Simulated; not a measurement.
# Ce2HfO6: what a guessed cell relaxes into, part 2 of 3

Where does this trial cell of Ce2HfO6 go when cell and atoms are let free?

DFT PBE, scalar-relativistic, plane waves, PAW. Earlier steps stand in the parts before.

## Step 3: Coarse relaxation

input.yaml reads:

```yaml
crystal:
  lattice:
    - [3.99534543, 0.0, 0.0]
    - [-1.99767271, 3.46007064, 0.0]
    - [0.0, 0.0, 9.78655764]
  atoms:
    - { symbol: Ce, position: [0.33333333, 0.66666667, 0.66666667] }
    - { symbol: Ce, position: [0.66666667, 0.33333333, 0.33333333] }
    - { symbol: Hf, position: [0.0, 0.0, 0.0] }
    - { symbol: O, position: [0.66666667, 0.33333333, 0.58333333] }
    - { symbol: O, position: [0.0, 0.0, 0.25] }
    - { symbol: O, position: [0.33333333, 0.66666667, 0.91666667] }
    - { symbol: O, position: [0.33333333, 0.66666667, 0.41666667] }
    - { symbol: O, position: [0.66666667, 0.33333333, 0.08333333] }
    - { symbol: O, position: [0.0, 0.0, 0.75] }
basis:
  ecutwfc: 420
kpoints:
  mp_grid: { grid: [6, 6, 2] }
hamiltonian:
  xc: pbe
scf:
  occupations: { method: gaussian, width: 0.1 }
  lower_state_search: "off"
output:
  forces: true
  stress: true
  eigenvalues: true
relax:
  adjacent_minimum: "off"
  f_tol: 0.04
  max_steps: 70
  cell: { stress_tol: 0.4 }
```

Run with:

```
$ dft run input.yaml --threads 1 --pin off --max-ram 2560MiB --backend cpu --events-out ev --progress --plain --runs-dir out
```

Standard output:

```text
Warning: RAYON_NUM_THREADS=1 ignored (pool sized by the plan → 1); use --threads N
band count auto-derived: 62 (N_el = 86.0; filled up to band 43; 52 by the electrons, moments and atoms)
Engine: dft, x86_64-unknown-linux-gnu
Pseudopotentials: kind: paw
Pseudopotential: Ce, paw, valence charge 12, recommended cutoff 420 eV (normal), Ce.paw
Pseudopotential: Hf, paw, valence charge 26, recommended cutoff 420 eV (normal), Hf.paw
Pseudopotential: O, paw, valence charge 6, recommended cutoff 420 eV (normal), O.paw
Functional definition: PBE
  parameter kappa = 0.804
  parameter beta = 0.06672455060314922
  exchange = pbe_x(kappa = kappa, mu = beta*pi^2/3)
  correlation = pbe_c(beta = beta)
Crystal: 9 atoms, lattice volume = 135.291 Å³
Basis set: ecut = 420 eV, 2649 PW (Γ), exchange–correlation on 54×54×144 points (8 copies of the dense FFT grid, shifted against one another)
Bands: 62, of which v1, the nominal top of the filled ones, is band 43 counted from 1 (42 counted from 0)
Symmetry: 12 space group operations
Space group: P-3m1 (ITA 164), of the structure as read, at distance tolerance 5.1e-5 Å
k-points: 14 of 72
Non-local potential: Ce, projectors of the file, l = 0: 3, l = 1: 2, l = 2: 2, l = 3: 3
Non-local potential: Hf, projectors of the file, l = 0: 3, l = 1: 2, l = 2: 2, l = 3: 3
Non-local potential: O, projectors of the file, l = 0: 2, l = 1: 2, l = 2: 1
PAW form: soft (Blöchl's): semilocal exchange-correlation on the pseudo side does not see the compensation charge
PAW one-centre angular grid: Ce, 590 points (default); XC on 64 Gauss nodes
PAW one-centre angular grid: Hf, 590 points (default); XC on 64 Gauss nodes
PAW one-centre angular grid: O, 110 points (default); XC on 64 Gauss nodes
Initial density: superposition of atomic densities (neutral atoms: chi_scale 0, normalization atom), corrected by the library's trained network
Initial wavefunctions: pseudopotential atomic-orbital guess
Functional: x = pbe(κ = 0.804, μ = 0.2195149727645171), c = pbe(β = 0.06672455060314922)
SCF iter   1: F=—  HF=-32290.721994 eV  |F-HF|=—  |Δ(HF+E_count)|=         —  Δρ=1.04e-2  dr2=2.79e-1  ethr=1.77e-3  ⟨swp⟩=4.5  Hψ=3057  notcnv=0
preconditioner: auto → Resta (q_TF=auto, 2.530 Å⁻¹)  ε∞=7.3  [insulator: Δε(μ)=1.883 eV  Ē_g=10.904 eV  σ=0.100 eV  W_gap=1.00  n_scr=36 (ndim 8)  ℏωp=27.5 eV  f_vac=0.067  D(μ)=0.00/eV (n_scr^D=0)  ε∞_Penn≈7.3]
SCF iter   2: F=—  HF=-32290.741092 eV  |F-HF|=—  |Δ(HF+E_count)|=   1.91e-2  Δρ=1.89e-2  dr2=5.37e-1  ethr=3.25e-4  ⟨swp⟩=3.1  Hψ=1762  notcnv=0  defer=89
SCF iter   3: F=—  HF=-32290.697933 eV  |F-HF|=—  |Δ(HF+E_count)|=   4.32e-2  Δρ=4.83e-3  dr2=3.66e-2  ethr=3.25e-4  ⟨swp⟩=2.1  Hψ=985  notcnv=0  defer=89
SCF iter   4: F=—  HF=-32290.697929 eV  |F-HF|=—  |Δ(HF+E_count)|=   4.08e-6  Δρ=2.87e-3  dr2=1.32e-2  ethr=4.26e-5  ⟨swp⟩=2.0  Hψ=1307  notcnv=0  defer=89
SCF iter   5: F=—  HF=-32290.696912 eV  |F-HF|=—  |Δ(HF+E_count)|=   1.02e-3  Δρ=9.71e-4  dr2=1.54e-3  ethr=1.53e-5  ⟨swp⟩=2.0  Hψ=1013  notcnv=0  defer=89
SCF iter   6: F=—  HF=-32290.696916 eV  |F-HF|=—  |Δ(HF+E_count)|=   3.78e-6  Δρ=5.18e-4  dr2=4.47e-4  ethr=1.79e-6  ⟨swp⟩=2.6  Hψ=1380  notcnv=0  defer=89
SCF iter   7: F=—  HF=-32290.696953 eV  |F-HF|=—  |Δ(HF+E_count)|=   3.70e-5  Δρ=3.00e-4  dr2=1.49e-4  ethr=5.20e-7  ⟨swp⟩=2.0  Hψ=970  notcnv=0  defer=89
SCF iter   8: F=—  HF=-32290.696979 eV  |F-HF|=—  |Δ(HF+E_count)|=   2.66e-5  Δρ=7.41e-5  dr2=1.07e-5  ethr=1.74e-7  ⟨swp⟩=2.3  Hψ=1097  notcnv=0  defer=89
SCF iter   9: F=—  HF=-32290.696989 eV  |F-HF|=—  |Δ(HF+E_count)|=   1.01e-5  Δρ=5.73e-5  dr2=4.33e-6  ethr=1.25e-8  ⟨swp⟩=2.0  Hψ=1313  notcnv=0  defer=66
SCF iter  10: F=—  HF=-32290.696990 eV  |F-HF|=—  |Δ(HF+E_count)|=   3.71e-7  Δρ=3.87e-5  dr2=2.17e-6  ethr=5.03e-9  ⟨swp⟩=2.0  Hψ=1232  notcnv=0  defer=66
SCF iter  11: F=—  HF=-32290.696990 eV  |F-HF|=—  |Δ(HF+E_count)|=   2.26e-7  Δρ=1.73e-5  dr2=4.78e-7  ethr=2.53e-9  ⟨swp⟩=2.1  Hψ=1158  notcnv=0  defer=66
SCF iter  12: F=-32290.696990 eV  HF=-32290.696990 eV  |F-HF|=2.88e-8  |Δ(HF+E_count)|=   1.14e-7  Δρ=4.83e-6  dr2=4.65e-8  ethr=1.16e-10  ⟨swp⟩=8.6  Hψ=3839  notcnv=0
SCF 1 converged in 12 iterations: F = -32290.696990 eV  dr2 = 4.65e-8
relax step   1: F+E_penalty+E_count = -32290.69699011 eV  Δ(F+E_penalty+E_count) = +0.000e0 eV  max|allowed force component| = 1.125e0 eV/Å  Δτ_max = 0.0000 Å  P = -22.309 GPa  Ω = 135.291 Å³  (12 SCF iters, dr2 threshold 1.00e-7 eV, accepted)
Crystal: 9 atoms, lattice volume = 116.584 Å³
Basis set: ecut = 420 eV, 2287 PW (Γ), exchange–correlation on 54×54×144 points (8 copies of the dense FFT grid, shifted against one another)
Initial density: handed on by an earlier stage of this run
Initial wavefunctions: those handed on with the density
iter 1 solved again at ethr=1.05e-3 eV; its pass at ethr=3.10e-3 eV (dr2=8.99e-1 eV) is discarded
SCF iter   1: F=—  HF=-32292.831982 eV  |F-HF|=—  |Δ(HF+E_count)|=         —  Δρ=2.88e-2  dr2=9.05e-1  ethr=1.05e-3  ⟨swp⟩=1.1  Hψ=4694  notcnv=0
preconditioner: auto → Resta (q_TF=auto, 2.593 Å⁻¹)  ε∞=6.4  [insulator: Δε(μ)=2.162 eV  Ē_g=13.179 eV  σ=0.100 eV  W_gap=1.00  n_scr=36 (ndim 8)  ℏωp=30.8 eV  f_vac=0.032  D(μ)=0.00/eV (n_scr^D=0)  ε∞_Penn≈6.4]
SCF iter   2: F=—  HF=-32292.845862 eV  |F-HF|=—  |Δ(HF+E_count)|=   1.39e-2  Δρ=3.24e-2  dr2=1.53e0  ethr=1.05e-3  ⟨swp⟩=3.0  Hψ=1784  notcnv=0
SCF iter   3: F=—  HF=-32292.705150 eV  |F-HF|=—  |Δ(HF+E_count)|=   1.41e-1  Δρ=6.37e-3  dr2=5.38e-2  ethr=1.05e-3  ⟨swp⟩=2.9  Hψ=1264  notcnv=0
SCF iter   4: F=—  HF=-32292.706775 eV  |F-HF|=—  |Δ(HF+E_count)|=   1.62e-3  Δρ=7.88e-3  dr2=9.50e-2  ethr=6.26e-5  ⟨swp⟩=2.0  Hψ=1427  notcnv=0
SCF iter   5: F=—  HF=-32292.699306 eV  |F-HF|=—  |Δ(HF+E_count)|=   7.47e-3  Δρ=3.51e-3  dr2=1.87e-2  ethr=6.26e-5  ⟨swp⟩=2.0  Hψ=1059  notcnv=0
SCF iter   6: F=—  HF=-32292.699829 eV  |F-HF|=—  |Δ(HF+E_count)|=   5.23e-4  Δρ=2.38e-3  dr2=7.32e-3  ethr=2.18e-5  ⟨swp⟩=2.1  Hψ=1505  notcnv=0  defer=2
SCF iter   7: F=—  HF=-32292.699565 eV  |F-HF|=—  |Δ(HF+E_count)|=   2.63e-4  Δρ=1.97e-3  dr2=5.45e-3  ethr=8.51e-6  ⟨swp⟩=1.4  Hψ=864  notcnv=0  defer=2
SCF iter   8: F=—  HF=-32292.699071 eV  |F-HF|=—  |Δ(HF+E_count)|=   4.94e-4  Δρ=5.20e-4  dr2=4.04e-4  ethr=6.34e-6  ⟨swp⟩=1.2  Hψ=857  notcnv=0  defer=2
SCF iter   9: F=—  HF=-32292.699060 eV  |F-HF|=—  |Δ(HF+E_count)|=   1.14e-5  Δρ=2.00e-4  dr2=7.10e-5  ethr=4.70e-7  ⟨swp⟩=1.4  Hψ=876  notcnv=0  defer=2
SCF iter  10: F=—  HF=-32292.699055 eV  |F-HF|=—  |Δ(HF+E_count)|=   5.10e-6  Δρ=6.95e-5  dr2=5.50e-6  ethr=8.25e-8  ⟨swp⟩=2.1  Hψ=1388  notcnv=0  defer=2
SCF iter  11: F=-32292.699055 eV  HF=-32292.699055 eV  |F-HF|=7.38e-8  |Δ(HF+E_count)|=   3.36e-7  Δρ=1.03e-5  dr2=1.03e-7  ethr=1.05e-9  ⟨swp⟩=6.6  Hψ=3770  notcnv=0
SCF 2 converged in 11 iterations: F = -32292.699055 eV  dr2 = 1.03e-7
relax step   2: F+E_penalty+E_count = -32292.69905458 eV  Δ(F+E_penalty+E_count) = -2.002e0 eV  max|allowed force component| = 6.231e-1 eV/Å  Δτ_max = 0.0898 Å  P = -3.121 GPa  Ω = 116.584 Å³  energy of the carried Pulay correction = +6.413e-2 eV  (11 SCF iters, dr2 threshold 9.00e-7 eV, accepted)
Crystal: 9 atoms, lattice volume = 113.618 Å³
Basis set: ecut = 420 eV, 2227 PW (Γ), exchange–correlation on 54×54×144 points (8 copies of the dense FFT grid, shifted against one another)
iter 1 solved again at ethr=3.15e-4 eV; its pass at ethr=3.10e-3 eV (dr2=2.71e-1 eV) is discarded
SCF iter   1: F=—  HF=-32292.851898 eV  |F-HF|=—  |Δ(HF+E_count)|=         —  Δρ=1.44e-2  dr2=2.76e-1  ethr=3.15e-4  ⟨swp⟩=1.4  Hψ=4258  notcnv=0
preconditioner: auto → Resta (q_TF=auto, 2.605 Å⁻¹)  ε∞=6.2  [insulator: Δε(μ)=1.765 eV  Ē_g=13.990 eV  σ=0.100 eV  W_gap=1.00  n_scr=36 (ndim 8)  ℏωp=31.9 eV  f_vac=0.048  D(μ)=0.00/eV (n_scr^D=0)  ε∞_Penn≈6.2]
SCF iter   2: F=—  HF=-32292.819020 eV  |F-HF|=—  |Δ(HF+E_count)|=   3.29e-2  Δρ=8.85e-3  dr2=7.73e-2  ethr=3.15e-4  ⟨swp⟩=2.1  Hψ=1343  notcnv=0
SCF iter   3: F=—  HF=-32292.811971 eV  |F-HF|=—  |Δ(HF+E_count)|=   7.05e-3  Δρ=5.98e-3  dr2=4.26e-2  ethr=8.99e-5  ⟨swp⟩=2.3  Hψ=1497  notcnv=0  defer=47
SCF iter   4: F=—  HF=-32292.807606 eV  |F-HF|=—  |Δ(HF+E_count)|=   4.36e-3  Δρ=2.51e-3  dr2=8.38e-3  ethr=4.95e-5  ⟨swp⟩=2.0  Hψ=1094  notcnv=0  defer=47
SCF iter   5: F=—  HF=-32292.806618 eV  |F-HF|=—  |Δ(HF+E_count)|=   9.88e-4  Δρ=7.26e-4  dr2=6.73e-4  ethr=9.75e-6  ⟨swp⟩=2.1  Hψ=1135  notcnv=0  defer=47
SCF iter   6: F=—  HF=-32292.806910 eV  |F-HF|=—  |Δ(HF+E_count)|=   2.93e-4  Δρ=3.24e-4  dr2=1.28e-4  ethr=7.82e-7  ⟨swp⟩=2.0  Hψ=1392  notcnv=0  defer=47
SCF iter   7: F=—  HF=-32292.806913 eV  |F-HF|=—  |Δ(HF+E_count)|=   3.01e-6  Δρ=1.27e-4  dr2=2.02e-5  ethr=1.49e-7  ⟨swp⟩=2.0  Hψ=1171  notcnv=0  defer=47
SCF iter   8: F=—  HF=-32292.806918 eV  |F-HF|=—  |Δ(HF+E_count)|=   5.00e-6  Δρ=3.31e-5  dr2=1.50e-6  ethr=2.34e-8  ⟨swp⟩=2.0  Hψ=1109  notcnv=0  defer=47
SCF iter   9: F=-32292.806921 eV  HF=-32292.806921 eV  |F-HF|=1.36e-7  |Δ(HF+E_count)|=   2.29e-6  Δρ=1.45e-5  dr2=3.05e-7  ethr=1.05e-9  ⟨swp⟩=9.4  Hψ=4182  notcnv=0
SCF 3 converged in 9 iterations: F = -32292.806921 eV  dr2 = 3.05e-7
relax step   3: F+E_penalty+E_count = -32292.80692065 eV  Δ(F+E_penalty+E_count) = -1.079e-1 eV  max|allowed force component| = 3.823e-1 eV/Å  Δτ_max = 0.0817 Å  P = +2.018 GPa  Ω = 113.618 Å³  energy of the carried Pulay correction = +7.518e-2 eV  (9 SCF iters, dr2 threshold 9.00e-7 eV, accepted)
[... 13 lines left out ...]
relax step   4: F+E_penalty+E_count = -32292.83422302 eV  Δ(F+E_penalty+E_count) = -2.730e-2 eV  max|allowed force component| = 1.459e-1 eV/Å  Δτ_max = 0.0308 Å  P = +0.387 GPa  Ω = 114.543 Å³  energy of the carried Pulay correction = +7.171e-2 eV  (8 SCF iters, dr2 threshold 9.00e-7 eV, accepted)
[... 12 lines left out ...]
relax step   5: F+E_penalty+E_count = -32292.83735279 eV  Δ(F+E_penalty+E_count) = -3.130e-3 eV  max|allowed force component| = 3.164e-2 eV/Å  Δτ_max = 0.0108 Å  P = +0.144 GPa  Ω = 114.775 Å³  energy of the carried Pulay correction = +7.084e-2 eV  (7 SCF iters, dr2 threshold 9.00e-7 eV, accepted)
[... 13 lines left out ...]
relax step   6: F+E_penalty+E_count = -32292.80560205 eV  Δ(F+E_penalty+E_count) = +3.175e-2 eV  max|allowed force component| = 3.228e-2 eV/Å  Δτ_max = 0.0000 Å  P = -0.380 GPa  Ω = 114.775 Å³  stress off target by 4.58e-1 GPa  SCF on the basis re-selected at this cell (its energy is not comparable with the rows above)  (8 SCF iters)
[... 12 lines left out ...]
relax step   7: F+E_penalty+E_count = -32292.80641198 eV  Δ(F+E_penalty+E_count) = -8.099e-4 eV  max|allowed force component| = 1.040e-2 eV/Å  Δτ_max = 0.0026 Å  P = -0.157 GPa  Ω = 114.655 Å³  energy of the carried Pulay correction = +4.700e-4 eV  (6 SCF iters, dr2 threshold 5.24e-7 eV, accepted)
iter 1 solved again at ethr=7.33e-8 eV; its pass at ethr=3.10e-3 eV (dr2=6.30e-5 eV) is discarded
SCF iter   1: F=—  HF=-32292.806190 eV  |F-HF|=—  |Δ(HF+E_count)|=         —  Δρ=3.22e-5  dr2=1.58e-7  ethr=7.33e-8  ⟨swp⟩=4.0  Hψ=5849  notcnv=0
preconditioner: auto → Resta (q_TF=auto, 2.601 Å⁻¹)  ε∞=6.9  [insulator: Δε(μ)=1.611 eV  Ē_g=12.762 eV  σ=0.100 eV  W_gap=1.00  n_scr=36 (ndim 8)  ℏωp=31.0 eV  f_vac=0.053  D(μ)=0.00/eV (n_scr^D=0)  ε∞_Penn≈6.9]
SCF iter   2: F=—  HF=-32292.806241 eV  |F-HF|=—  |Δ(HF+E_count)|=   5.06e-5  Δρ=1.74e-5  dr2=8.49e-8  ethr=1.84e-10  ⟨swp⟩=3.0  Hψ=1937  notcnv=0
SCF iter   3: F=—  HF=-32292.806243 eV  |F-HF|=—  |Δ(HF+E_count)|=   2.26e-6  Δρ=1.09e-5  dr2=6.39e-8  ethr=9.87e-11  ⟨swp⟩=2.0  Hψ=1084  notcnv=0
SCF iter   4: F=—  HF=-32292.806244 eV  |F-HF|=—  |Δ(HF+E_count)|=   8.38e-7  Δρ=3.67e-6  dr2=1.15e-8  ethr=7.43e-11  ⟨swp⟩=2.6  Hψ=1218  notcnv=0
SCF iter   5: F=-32292.806244 eV  HF=-32292.806244 eV  |F-HF|=9.68e-9  |Δ(HF+E_count)|=   6.26e-8  Δρ=1.32e-6  dr2=2.06e-9  ethr=6.70e-12  ⟨swp⟩=5.1  Hψ=2858  notcnv=0
SCF 8 converged in 5 iterations: F = -32292.806244 eV  dr2 = 2.06e-9
relax step   8: F+E_penalty+E_count = -32292.80624394 eV  Δ(F+E_penalty+E_count) = +1.680e-4 eV  max|allowed force component| = 1.051e-2 eV/Å  Δτ_max = 0.0000 Å  P = -0.161 GPa  Ω = 114.655 Å³  stress off target by 2.02e-1 GPa  SCF on the basis re-selected at this cell (its energy is not comparable with the rows above)  (5 SCF iters)
basis re-selected at this cell: Δ(F+E_penalty+E_count) = +1.680e-4 eV, ΔP = -0.004 GPa vs the last step (what re-selecting the basis moved, of the pressure what is left beyond the Pulay correction that the steps carried, after the strain that the cell walked since its last selection, with what the two solves' SCF thresholds leave and, on support functions, any second-order correction that the steps lacked; it is no measure of the basis error at this ecutwfc). This SCF's stress stands 2.02e-1 GPa from its target on what of the cell is left free (relax.cell.stress_tol is 4.00e-1 GPa) and its largest allowed force component is 1.05e-2 eV/Å (relax.f_tol is 4.00e-2 eV/Å): within both
SCF converged after 5 iterations
Free energy (F): -32292.806244 eV
Harris-Foulkes:  -32292.806244 eV  (|F-HF|=9.68e-9)
Internal energy: -32292.806244 eV  (E = F + TS)
E sigma→0 (E₀):  -32292.806244 eV
Fermi energy:    13.111106 eV
--- Per-component energies (eV) ---
  E_band       = 24.138835
  E_kinetic    = 2245.638647
  E_local      = -10016.974642  (includes V_loc(G=0)·N_el)
  E_nonlocal   = -1084.381554
  E_hartree    = 4463.680967
  E_xc         = -1206.165134
  E_vxc        = -1348.248332  (∫ρ·V_xc dr)
  E_paw        = -18813.378688  (= ΣΔE_a)
  E_vpaw       = 1300.729991  (= ΣTr[D̂ρ^β])
  E_aug_tail   = 0.014665  (compensation charges beyond the density's cutoff)
  E_ewald      = -7881.240505
  E_smearing   = -0.000000  (= −TS)
  E_closure    = 0.000000  (closes the sum)
  Σ components = -32292.806244   (vs F -32292.806244, Δ=0.00e0)
--- Forces (eV/Å), atoms counted from 1 ---
  atom   1  Ce     0.00000000     0.00000000    -0.01051429
  atom   2  Ce    -0.00000000    -0.00000000     0.01051429
  atom   3  Hf     0.00000000     0.00000000     0.00000000
  atom   4  O     -0.00000000     0.00000000    -0.00727132
  atom   5  O     -0.00000000     0.00000000    -0.01010893
  atom   6  O      0.00000000    -0.00000000    -0.00453951
  atom   7  O      0.00000000    -0.00000000     0.00727132
  atom   8  O     -0.00000000     0.00000000     0.00453951
  atom   9  O      0.00000000    -0.00000000     0.01010893
  max |Σ_I F_I| component: 2.78e-17 eV/Å
--- Stress (GPa, compression-positive) ---
       -0.140459       0.000000      -0.000000
       -0.000000      -0.140459      -0.000000
       -0.000000      -0.000000      -0.202041
  P = ⅓ Tr σ = -0.1610 GPa (-1.610 kbar)
--- Band table (eV; the first three rows and the last of 14) ---
  k-point 0: bands = ["-48.4738", "-20.4771", "-20.3977", "-17.2211", "-17.0098", "-17.0098", "-6.2796", "-5.0446", "-4.7405", "-4.2369", "-3.9936", "-3.1987", "-2.9040", "-2.9040", "-2.8095", "-2.8095", "-1.4980", "-0.8878", "1.6143", "1.6143", "1.6299", "1.6405", "1.6405", "1.6526", "1.7390", "7.9545", "7.9744", "7.9744", "8.6654", "8.6654", "8.7159", "8.7159", "9.6304", "9.6417", "10.8334", "10.8817", "10.8955", "10.8955", "11.0681", "11.0681", "11.6581", "11.8764", "11.8764", "14.0998", "14.0998", "14.1006", "14.2048", "14.2081", "14.2242", "14.2242", "14.4357", "14.6528", "14.6528", "14.6534", "14.6752", "14.7690", "14.7690", "17.1109", "17.1109", "18.3156", "18.3156", "18.6031"]
  k-point 1: bands = ["-48.4738", "-20.4796", "-20.3950", "-17.2215", "-17.0098", "-17.0098", "-6.0151", "-5.7212", "-4.3224", "-4.3208", "-3.7771", "-3.1439", "-2.9026", "-2.9026", "-2.8109", "-2.8109", "-1.9111", "-0.6741", "1.6143", "1.6143", "1.6319", "1.6404", "1.6404", "1.6526", "1.7376", "8.1651", "8.1651", "8.2882", "8.2882", "8.4719", "8.6129", "8.8779", "8.8779", "10.2537", "10.6062", "10.9674", "10.9674", "11.0476", "11.0476", "11.0602", "11.5562", "11.8578", "11.8578", "14.0941", "14.1556", "14.1556", "14.1704", "14.1704", "14.2048", "14.2081", "14.4532", "14.5795", "14.6867", "14.6867", "14.7019", "14.7020", "14.7020", "17.2185", "17.2185", "18.2600", "18.2600", "18.5496"]
  k-point 2: bands = ["-48.4729", "-20.4350", "-20.3639", "-17.2163", "-17.0579", "-17.0182", "-6.1266", "-5.3397", "-5.3074", "-4.5313", "-4.2344", "-3.4386", "-2.9937", "-2.8852", "-2.2075", "-2.0107", "-1.5899", "-1.0081", "1.6161", "1.6190", "1.6323", "1.6392", "1.6402", "1.6480", "1.7111", "8.1462", "8.1914", "8.4868", "8.7307", "8.9361", "8.9441", "9.0624", "9.4862", "9.9376", "10.2557", "10.3951", "10.6002", "10.9684", "11.2602", "11.3721", "11.7345", "11.8250", "11.9935", "14.0872", "14.0976", "14.1539", "14.1817", "14.1954", "14.2228", "14.2313", "14.4366", "14.4869", "14.5491", "14.5616", "14.5901", "14.6638", "14.7262", "17.2711", "17.3538", "18.1748", "18.2862", "18.6064"]
  k-point 13: bands = ["-48.4695", "-20.2625", "-20.2625", "-17.1994", "-17.1350", "-17.1350", "-6.0003", "-5.9938", "-5.9938", "-5.8539", "-4.4377", "-4.4377", "-2.3954", "-2.3954", "-1.5639", "-1.5486", "-1.0291", "-1.0291", "1.6270", "1.6307", "1.6355", "1.6355", "1.6371", "1.6371", "1.6550", "8.1413", "8.7424", "8.7424", "9.3736", "9.3736", "9.5247", "9.6013", "10.2033", "10.2033", "10.2587", "10.9577", "10.9577", "11.1055", "11.1055", "11.5734", "11.7813", "11.7813", "12.2742", "13.9564", "14.0355", "14.0355", "14.1117", "14.1352", "14.1352", "14.2218", "14.2218", "14.2288", "14.3026", "14.3536", "14.3536", "14.9302", "14.9302", "17.5530", "17.5530", "18.0802", "18.7418", "18.7418"]
--- Relaxed structure (6 steps of the walk, 6 accepted, 2 SCFs on fresh bases) ---
  F+E_penalty+E_count = -32292.80624394 eV   max|allowed force component| = 1.051e-2 eV/Å   (the final SCF, on the basis selected at the relaxed cell)
  cell:  # Å, volume = 114.6548 Å³
    - [3.795495258956093, -2.742353826048132e-9, -5.995587188787842e-34]
    - [-1.8977476271030984, 3.28699531557055, -2.815619144098435e-33]
    - [-1.468612936852715e-33, -8.81167762111629e-33, 9.190196035456806]
  atoms:
    - { symbol: Ce, position: [0.33333333333333337, 0.6666666666666667, 0.6760146934348595] }
    - { symbol: Ce, position: [0.6666666666666666, 0.3333333333333334, 0.3239853065651408] }
    - { symbol: Hf, position: [1.1558925381444202e-33, -3.216002317627548e-34, 3.348163899505018e-19] }
    - { symbol: O, position: [0.6666666666666666, 0.3333333333333334, 0.588414538628582] }
    - { symbol: O, position: [-4.76841249459533e-33, 6.466793137277376e-33, 0.2334142701913029] }
    - { symbol: O, position: [0.33333333333333337, 0.6666666666666667, 0.9309426642402348] }
    - { symbol: O, position: [0.33333333333333337, 0.6666666666666667, 0.41158546137141816] }
    - { symbol: O, position: [0.6666666666666666, 0.3333333333333334, 0.06905733575976564] }
    - { symbol: O, position: [-3.853186669011343e-33, -1.2012851004048211e-32, 0.7665857298086972] }
```

It took 36 s on 1 thread of Intel Xeon 6975P-C (Granite Rapids), shared host; peak memory 0.54 GiB.

The steps of the relaxation:

| step | energy from step 1 (eV/cell) | largest force component (eV/Å) | pressure (GPa) | volume (Å³) |
| --- | --- | --- | --- | --- |
| 1 | 0.0000 | 1.1248 | -22.31 | 135.29 |
| 2 | -2.0021 | 0.6231 | -3.12 | 116.58 |
| 3 | -2.1099 | 0.3823 | 2.02 | 113.62 |
| 4 | -2.1372 | 0.1459 | 0.39 | 114.54 |
| 5 | -2.1404 | 0.0316 | 0.14 | 114.77 |
| 6 | -2.1086 | 0.0323 | -0.38 | 114.77 |
| 7 | -2.1094 | 0.0104 | -0.16 | 114.65 |
| 8 | -2.1093 | 0.0105 | -0.16 | 114.65 |

Step 1 is the start. Steps 6, 8 each repeat the geometry before them on a plane-wave basis chosen anew, so the energy can jump there without any move.

|  | before | after | change |
| --- | --- | --- | --- |
| a (Å) | 3.995 | 3.795 | -5.0 % |
| b (Å) | 3.995 | 3.795 | -5.0 % |
| c (Å) | 9.787 | 9.190 | -6.1 % |
| volume (Å³/atom) | 15.03 | 12.74 | -15.3 % |
| shortest distance (Å) | 2.447 | 2.145 | -12.3 % |
| space group (0.01 Å) | P-3m1 | P-3m1 | same |

The run keeps the 12 symmetry operations of the start, so it could not have lowered the symmetry.

(Part 2 of 3 ends here.)
